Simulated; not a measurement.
**BH₃Br (doublet): the correlation ladder at distance B1–H4 along a hydrogen transfer = 2.007 Å, cc-pVDZ**

Aim: climb from Hartree-Fock through coupled cluster and multireference methods for BH₃Br (doublet) at one geometry and basis, and see what each rung misses.

Computed with an electronic-structure code, Gaussian basis. Level: cc-pVDZ, core rule «outside noble gas», up to 15 orbitals frozen.

Plan: UHF; CCSD(T) on ROHF; CCSD(T) on UHF; BCCD(T) on ROHF; CISD; CCSDT(Q) on ROHF; CCSDT(Q) on UHF; CASSCF and MRCISD+Q, 3 electrons in 3 orbitals; CASSCF and NEVPT2, 3 electrons in 3 orbitals; CASSCF and NEVPT2, 13 electrons in 11 orbitals.

8 further runs of the same task are left out: 1 for a known fault of the program, 5 that didn't finish, 2 set aside as unsound or not needed.

### 1 The geometry

The geometry derives from fragments relaxed apart (PBE0/def2-TZVP) and kept rigid, so it is no stationary point. A hydrogen atom is moved between rigid fragments. No spin-orbit coupling is included. The filled d shell of Br may be among the frozen orbitals whatever the setting's name suggests; the logs give the count.

5 atoms, charge 0, spin multiplicity 2.

Atoms are counted from 1 here; the program's logs count them from 0.

Bond lengths: B1–H2 1.193 Å, B1–H3 1.193 Å, H4–Br5 1.530 Å. Angles: H2–B1–H3 120.0°.

In the tables R marks a restricted open-shell determinant and U an unrestricted one; 'valence' is the active space of 13 electrons in 11 orbitals; 'pair' is the active space of 3 electrons in 3 orbitals; energies count from the table's Hartree-Fock row.

### 2 UHF

File in.yaml:

```yaml
crystal:
  periodic: [false, false, false]
  atoms:
    - {symbol: B, position_ang: [-3.023725, 0.000000, 0.000000]}
    - {symbol: H, position_ang: [-3.620459, 1.033571, 0.000000]}
    - {symbol: H, position_ang: [-3.620459, -1.033571, 0.000000]}
    - {symbol: H, position_ang: [-1.016725, 0.000000, 0.000000]}
    - {symbol: Br, position_ang: [0.513275, 0.000000, 0.000000]}
basis:
  gaussian: {orbitals: cc-pVDZ}
magnetization: {spin_polarized: true, initial_magnetization: 1}
hamiltonian: {xc: hf}
output: {orbitals: {seedname: orbitals}}
```

Run with:

```bash
> dft run in.yaml --threads 1 --pin off --events-out ev --progress --plain --max-ram 2393MiB
```

The log of the run:

```text
Functional definition: HF
  name "HF"
  cite "Fock, Z. Phys. 61, 126 (1930) doi:10.1007/BF01340294"
  parent pbe
  exchange = exact_x
  correlation = 0
579 factors; integrals over basis functions are off by at most 1.5e-3 eV
mean field evaluation 1: about -70713.3387 eV, gradient 1.1e1 eV
mean field evaluation 2: about -70713.3532 eV, gradient 1.1e1 eV
mean field evaluation 4: about -70714.6237 eV, gradient 1.6e0 eV
mean field evaluation 8: about -70714.6770 eV, gradient 2.3e-1 eV
mean field evaluation 16: about -70701.0376 eV, gradient 1.8e1 eV
mean field -70714.67833279 eV, -2598.7164965995 hartree, gradient 7.4e-5 eV, S^2 0.764009; 0 other end points of the search recorded, 0 dependent functions left out
reference -70714.67833279 eV, -2598.7164965995 hartree; 22, 21 occupied and 34, 35 virtual orbitals, 579 factors
Total energy: -70714.67833279 eV, -2598.7164965995 hartree
```

Run time: 0.57 s. Hardware: 1 thread of Intel Xeon 6975P-C, shared host.

From the report: ⟨S²⟩ of the determinant 0.764 (pure doublet: 0.75).

### 3 CCSD(T) on ROHF

in.yaml: that of step 2 with these lines changed.

```diff
@@ -10,4 +10,4 @@
   gaussian: {orbitals: cc-pVDZ}
-magnetization: {spin_polarized: true, initial_magnetization: 1}
-hamiltonian: {xc: hf}
-output: {orbitals: {seedname: orbitals}}
+magnetization: {spin_polarized: false, initial_magnetization: 1}
+correlation: {method: ccsd_t, electrons: outside_noble_gas}
+output: {forces: true}
```

The command is unchanged.

The log of the run, cut to the lines that bear on the results:

```text
Functional definition: HF
  name "HF"
  cite "Fock, Z. Phys. 61, 126 (1930) doi:10.1007/BF01340294"
  parent pbe
[...]
579 factors; integrals over basis functions are off by at most 1.5e-3 eV
[...]
mean field -70714.60748131 eV, -2598.7138928558 hartree, gradient 3.0e-6 eV, S^2 0.750000; 1 other end points of the search recorded, 0 dependent functions left out
[...]
determinant -70714.60748131 eV, -2598.7138928558 hartree, with singles and doubles -70721.00177824 eV, -2598.9488789337 hartree
determinant -70712.59858697 eV, -2598.6400673502 hartree, with singles and doubles -70719.23978390 eV, -2598.8841268358 hartree
15 core orbitals not correlated: weight in the atoms' cores, before any rotation towards them, 1.000 or more for the frozen orbitals, at most 0.000 for the correlated occupied ones
reference -70714.60748131 eV, -2598.7138928558 hartree; 7, 6 occupied and 34, 35 virtual orbitals, 579 factors
second order -5.41160131 eV of doubles, -0.03407922 eV of singles
cycle   1  -6.39428908 eV  change    7.8e-6 eV  update   5.0e-4
[...]
cycle   8  -6.39438211 eV  change    1.5e-6 eV  update   8.6e-7
perturbative correction -0.10731247 eV, -0.0039436606 hartree
[...]
Total energy: -70721.10917590 eV, -2598.9528257248 hartree
Atom 0 at    -3.023725     0.000000     0.000000 Å, force    -0.246910    -0.000000    -0.000000 eV/Å
Atom 1 at    -3.620459     1.033571     0.000000 Å, force     0.211629     0.551883    -0.000000 eV/Å
Atom 2 at    -3.620459    -1.033571     0.000000 Å, force     0.211629    -0.551883     0.000000 eV/Å
Atom 3 at    -1.016725     0.000000     0.000000 Å, force     0.895755     0.000000    -0.000000 eV/Å
Atom 4 at     0.513275     0.000000     0.000000 Å, force    -1.072102     0.000000     0.000000 eV/Å
Dipole moment:    -0.503143    -0.000000     0.000000 e Å
```

Run time: 4.6 s. Hardware: 1 thread of Intel Xeon 6975P-C, shared host.

From the report: correlation -6.5017 eV; T1 0.015; largest double amplitude 0.05.

### 4 CCSD(T) on UHF

in.yaml: that of step 3 with these lines changed.

```diff
@@ -10,3 +10,3 @@
   gaussian: {orbitals: cc-pVDZ}
-magnetization: {spin_polarized: false, initial_magnetization: 1}
+magnetization: {spin_polarized: true, initial_magnetization: 1}
 correlation: {method: ccsd_t, electrons: outside_noble_gas}
```

Launched as before.

The log of the run, cut to the lines that bear on the results:

```text
Functional definition: HF
  name "HF"
  cite "Fock, Z. Phys. 61, 126 (1930) doi:10.1007/BF01340294"
  parent pbe
[...]
579 factors; integrals over basis functions are off by at most 1.5e-3 eV
[...]
mean field -70714.67833279 eV, -2598.7164965995 hartree, gradient 2.2e-6 eV, S^2 0.764009; 9 other end points of the search recorded, 0 dependent functions left out
determinant -70714.67833279 eV, -2598.7164965995 hartree, with singles and doubles -70721.00327302 eV, -2598.9489338657 hartree
determinant -70712.72836537 eV, -2598.6448366184 hartree, with singles and doubles -70719.24078719 eV, -2598.8841637061 hartree
determinant -70709.44351828 eV, -2598.5241207145 hartree, with singles and doubles -70715.55822187 eV, -2598.7488319270 hartree
determinant -70709.30133244 eV, -2598.5188954814 hartree, with singles and doubles -70715.45999748 eV, -2598.7452222471 hartree
[...]
reference -70714.67833279 eV, -2598.7164965995 hartree; 7, 6 occupied and 34, 35 virtual orbitals, 579 factors
second order -5.37359806 eV of doubles, -0.00000000 eV of singles
cycle   1  -6.32497612 eV  change   -3.6e-5 eV  update   4.0e-4
[...]
cycle   8  -6.32507761 eV  change    2.0e-6 eV  update   8.0e-7
perturbative correction -0.10587932 eV, -0.0038909934 hartree
[...]
Total energy: -70721.10928972 eV, -2598.9528299076 hartree
Atom 0 at    -3.023725     0.000000     0.000000 Å, force    -0.247394    -0.000000    -0.000000 eV/Å
Atom 1 at    -3.620459     1.033571     0.000000 Å, force     0.211836     0.551797    -0.000000 eV/Å
Atom 2 at    -3.620459    -1.033571     0.000000 Å, force     0.211836    -0.551797     0.000000 eV/Å
Atom 3 at    -1.016725     0.000000     0.000000 Å, force     0.896452    -0.000000     0.000000 eV/Å
Atom 4 at     0.513275     0.000000     0.000000 Å, force    -1.072731     0.000000     0.000000 eV/Å
Dipole moment:    -0.503241     0.000000     0.000000 e Å
```

Wall time 6.5 s (1 thread of Intel Xeon 6975P-C, shared host).

From the report: ⟨S²⟩ of the determinant 0.764 (pure doublet: 0.75); correlation -6.4310 eV; T1 0.010; largest double amplitude 0.05.

### 5 BCCD(T) on ROHF

in.yaml: that of step 4 with these lines changed.

```diff
@@ -10,4 +10,3 @@
   gaussian: {orbitals: cc-pVDZ}
-magnetization: {spin_polarized: true, initial_magnetization: 1}
-correlation: {method: ccsd_t, electrons: outside_noble_gas}
-output: {forces: true}
+magnetization: {spin_polarized: false, initial_magnetization: 1}
+correlation: {method: bccd_t, electrons: outside_noble_gas}
```

The command is unchanged.

The log of the run, cut to the lines that bear on the results:

```text
Functional definition: HF
  name "HF"
  cite "Fock, Z. Phys. 61, 126 (1930) doi:10.1007/BF01340294"
  parent pbe
[...]
579 factors; integrals over basis functions are off by at most 1.5e-3 eV
[...]
mean field -70714.60748131 eV, -2598.7138928558 hartree, gradient 3.0e-6 eV, S^2 0.750000; 1 other end points of the search recorded, 0 dependent functions left out
[...]
determinant -70714.60748131 eV, -2598.7138928558 hartree, with singles and doubles -70721.00177824 eV, -2598.9488789337 hartree
determinant -70712.59858697 eV, -2598.6400673502 hartree, with singles and doubles -70719.23978390 eV, -2598.8841268358 hartree
15 core orbitals not correlated: weight in the atoms' cores, before any rotation towards them, 1.000 or more for the frozen orbitals, at most 0.000 for the correlated occupied ones
reference -70714.60748131 eV, -2598.7138928558 hartree; 7, 6 occupied and 34, 35 virtual orbitals, 579 factors
second order -5.41160131 eV of doubles, -0.03407922 eV of singles
cycle   1  -6.39438526 eV  change   -8.8e-5 eV  update   4.4e-3
[...]
cycle   8  -6.39235761 eV  change   -4.7e-6 eV  update   9.6e-6
perturbative correction -0.10924104 eV, -0.0040145343 hartree
Total energy: -70721.10907997 eV, -2598.9528221993 hartree
```

It took 2.2 s on 1 thread of Intel Xeon 6975P-C, shared host.

From the report: correlation -6.5016 eV; largest double amplitude 0.05.

### 6 CISD

in.yaml: that of step 5 with these lines changed.

```diff
@@ -11,2 +11,2 @@
 magnetization: {spin_polarized: false, initial_magnetization: 1}
-correlation: {method: bccd_t, electrons: outside_noble_gas}
+correlation: {active_space: {ras: {orbitals: [6, 1, 34], electrons: 13, max_holes: 2, max_particles: 2}, fixed_orbitals: true}}
```

Launched as before.

The log of the run:

```text
Functional definition: HF
  name "HF"
  cite "Fock, Z. Phys. 61, 126 (1930) doi:10.1007/BF01340294"
  parent pbe
  exchange = exact_x
  correlation = 0
579 factors; integrals over basis functions are off by at most 1.5e-3 eV
mean field evaluation 1: about -70713.3365 eV, gradient 1.3e1 eV
mean field evaluation 2: about -70713.3509 eV, gradient 1.3e1 eV
mean field evaluation 4: about -70714.5741 eV, gradient 1.7e0 eV
mean field evaluation 8: about -70714.6073 eV, gradient 1.1e-1 eV
mean field -70714.60748131 eV, -2598.7138928558 hartree, gradient 3.0e-6 eV, S^2 0.750000; 0 other end points of the search recorded, 0 dependent functions left out
reference -70714.60748131 eV, -2598.7138928558 hartree; 22, 21 occupied and 34, 35 virtual orbitals, 579 factors
state -70720.50473346 eV, -2598.9306128748 hartree
Total energy: -70720.50473346 eV, -2598.9306128748 hartree
```

It took 2.2 s on 1 thread of Intel Xeon 6975P-C, shared host.

From the report: 29,323 determinants.

### 7 CCSDT(Q) on ROHF

in.yaml: that of step 6 with these lines changed.

```diff
@@ -11,2 +11,2 @@
 magnetization: {spin_polarized: false, initial_magnetization: 1}
-correlation: {active_space: {ras: {orbitals: [6, 1, 34], electrons: 13, max_holes: 2, max_particles: 2}, fixed_orbitals: true}}
+correlation: {method: ccsdt_q, electrons: outside_noble_gas}
```

The command is unchanged.

The log of the run, cut to the lines that bear on the results:

```text
Functional definition: HF
  name "HF"
  cite "Fock, Z. Phys. 61, 126 (1930) doi:10.1007/BF01340294"
  parent pbe
[...]
1042 factors; integrals over basis functions are off by at most 1.8e-7 eV
[...]
mean field -70714.60750587 eV, -2598.7138937582 hartree, gradient 1.5e-6 eV, S^2 0.750000; 1 other end points of the search recorded, 0 dependent functions left out
[...]
determinant -70714.60750587 eV, -2598.7138937582 hartree, with singles and doubles -70721.00179666 eV, -2598.9488796107 hartree
determinant -70712.59863464 eV, -2598.6400691020 hartree, with singles and doubles -70719.23982491 eV, -2598.8841283432 hartree
15 core orbitals not correlated: weight in the atoms' cores, before any rotation towards them, 1.000 or more for the frozen orbitals, at most 0.000 for the correlated occupied ones
reference -70714.60750587 eV, -2598.7138937582 hartree; 7, 6 occupied and 34, 35 virtual orbitals, 1042 factors
second order -5.41161982 eV of doubles, -0.03407931 eV of singles
cycle   1  -6.14470930 eV  change   -7.0e-1 eV  update   6.4e-2
[...]
cycle  16  -6.52055832 eV  change   -1.7e-7 eV  update   7.0e-7
perturbative correction -0.00819037 eV, -0.0003009907 hartree
Total energy: -70721.13625456 eV, -2598.9538208473 hartree
```

Run time: 28 s. Hardware: 1 thread of Intel Xeon 6975P-C, shared host; peak memory 0.72 GiB.

From the report: correlation -6.5287 eV; T1 0.015; largest double amplitude 0.06.

(Continued in part 2 of 2.)
